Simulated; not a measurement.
# BaRe2: a trial structure relaxed, part 4 of 4

Aim: relax a trial structure of BaRe2 and see where it ends.

DFT PBE, scalar-relativistic, plane waves, PAW. Earlier steps stand in the parts before.

## 6. Variant: hubbard.sites [{species: Re, l: d, u_eff: 4.0}], hubbard.double_counting fll, occupations.method cold, occupations.width 0.3, dr2_threshold 1.0e-09

File input.yaml:

```yaml
crystal:
  lattice:
    - [4.1678300059, 0.0, 0.0]
    - [-2.0839150029, 3.6094466637, 0.0]
    - [0.0, 0.0, 10.8854850254]
  atoms:
    - { symbol: Ba, position: [0.0, 0.0, 0.25] }
    - { symbol: Ba, position: [0.0, 0.0, 0.75] }
    - { symbol: Re, position: [0.3333333333, 0.6666666667, 0.487963566] }
    - { symbol: Re, position: [0.6666666667, 0.3333333333, 0.987963566] }
    - { symbol: Re, position: [0.6666666667, 0.3333333333, 0.512036434] }
    - { symbol: Re, position: [0.3333333333, 0.6666666667, 0.012036434] }
basis:
  ecutwfc: 420
kpoints:
  mp_grid: { grid: [12, 12, 4] }
hamiltonian:
  xc: pbe
  hubbard: { sites: [{ species: Re, l: d, u_eff: 4.0 }], double_counting: fll }
scf:
  occupations: { method: cold, width: 0.3 }
  convergence: { dr2_threshold: 1.0e-09 }
output:
  forces: true
  eigenvalues: true
  stress: true
```

Run with:

```
dft run input.yaml --threads 1 --pin off --max-ram 2048MiB --backend cpu --events-out ev --progress --plain --runs-dir out
```

Standard output, shortened:

```text
Warning: output.stress: scf.convergence.dr2_threshold = 1e-9 eV is looser than the 6e-10 eV advised for a printed stress (1e-10 eV for each atom of the cell: 6). What an SCF threshold leaves in a stress goes as its square root, and in the free energy as the threshold itself, and one [...]
Warning: RAYON_NUM_THREADS=1 ignored (pool sized by the plan → 1); use --threads N
[...]
--- Forces (eV/Å), atoms counted from 1 ---
  atom   1  Ba    -0.00000000     0.00000000     0.00000000
  atom   2  Ba     0.00000000    -0.00000000     0.00000000
  atom   3  Re     0.00000000     0.00000000    -0.18015824
  atom   4  Re     0.00000000    -0.00000000    -0.18015824
  atom   5  Re     0.00000000    -0.00000000     0.18015824
  atom   6  Re    -0.00000000     0.00000000     0.18015824
[...]
--- Stress (GPa, compression-positive) ---
       -1.246513      -0.000000       0.000000
       -0.000000      -1.246513       0.000000
        0.000000       0.000000      -1.316926
  P = ⅓ Tr σ = -1.2700 GPa (-12.700 kbar)
--- Band table (eV; the first three rows and the last of 57) ---
[...]
Occupation matrices written to <dir>
```

Wall time 29 s (1 thread of AMD EPYC 7R13 (Zen 3), shared host); peak memory 0.96 GiB.

```
    run     ending                                              energy change  pressure (GPa)  gap (eV)  force (eV/Å)  cycles     time
 step 5  converged                                                          0             0.0      0.00          0.00       -  1.8 min
variant  converged  +3.13 eV/atom (σ→0) (U changed: no physical gain or loss)            -1.3      0.00          0.18      11     29 s
```

Changing the Hubbard U, smearing and convergence setting moves the energy by +3.13 eV/atom (σ→0 values), and the pressure goes from 0.0 to -1.3 GPa and the largest force goes from 0.00 to 0.18 eV/Å. The U term adds an energy of its own, so the shift says nothing about which run is better.

## 7. Outcome

This closing draws on all 4 parts. Changes of volume or cell count from the first structure of part 1.

| quantity | value |
| --- | --- |
| symmetry at the end (tolerance 0.05 Å) | space group P6_3/mmc (No. 194) |
| conventional cell | a = 4.168 Å, b = 4.168 Å, c = 10.885 Å, α = 90.00°, β = 90.00°, γ = 120.00° |
| volume | 27.29 Å³/atom |
| energy over the elements | +0.71 eV/atom |
| gap on the mesh | none (metal) |

In words: The space group P6_3/mmc (No. 194) is kept, and the volume per atom grows by 12.2 % from the first guess. With a positive formation energy it can't be a ground state. No finished test with a distortion of lower symmetry is shown, so the end may be a saddle point. The runs treat Re without spin-orbit coupling. Other magnetic orders were not searched.
